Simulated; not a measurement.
## TaNbCN under changes of volume

One of the cells (11.259 Å³/atom); the others are scaled copies at fixed shape and fractional positions:

```
CELL_PARAMETERS angstrom
1.58245 0.91363 5.19178
-1.58245 0.91363 5.19178
0.00000 -1.82726 5.19178
ATOMIC_POSITIONS crystal
Ta 0.25590 0.25590 0.25590
Nb 0.74245 0.74245 0.74245
N 0.50393 0.50393 0.50393
C 0.99772 0.99772 0.99772
```

The cell comes from a database or a generator and needn't be the stable form of this composition.

```yaml
Program: an electronic-structure code
Functional: PBEsol
Potentials_or_basis: built-in PAW
Cutoff: "420 eV (not typed: the program's choice for these potentials)"
k_mesh: 10 × 10 × 10
Occupations: fermi-dirac, width 0.05 eV
Spin: no spin polarisation
```

```tsv
volume (Å³/atom)	energy over the lowest point (meV/atom)	pressure (GPa)	largest force (eV/Å)
10.584	7.38	9.1	0.596
10.809	0.00	1.6	0.402
11.034	2.55	-5.1	0.250
11.259	14.02	-11.1	0.198
11.484	33.48	-16.5	0.165
11.710	60.10	-21.3	0.251
11.935	?	?	?
```

What does the run at 11.935 Å³/atom give?

Energy over the lowest point 93.14 meV/atom; pressure -25.6 GPa; largest force 0.387 eV/Å.

Worked out: A Birch-Murnaghan fit of order 3 (a polynomial in V^(-2/3)) to the other rows has its minimum at 10.86 Å³/atom with B0 = V·E''(V) = 334 GPa and B' = 4.5 at fixed shape and positions, which overstates the stiffness. It gives 92.98 meV/atom at 11.935 Å³/atom, against the run's 93.14, and -dE/dV = -25.5 GPa, against -25.6.

Energies are extrapolated to zero smearing.

Caveats: the PAW data sets come from PBE, with cores solved anew for the run's functional, which leaves a small shift of forces and pressure.

Time and hardware: 7 timed runs behind this (PBEsol single point; inputs of 4 atoms) took 6.4 to 11 s of wall time each (median 8.6 s), on one thread of Intel Xeon at 2.3 GHz. Launch command: `dft run input.yaml --threads 1 --pin off --max-ram 3584MiB --backend cpu --events-out ev --progress --plain --runs-dir out`. The hosts were shared, so the times are rough. The program was a development build.
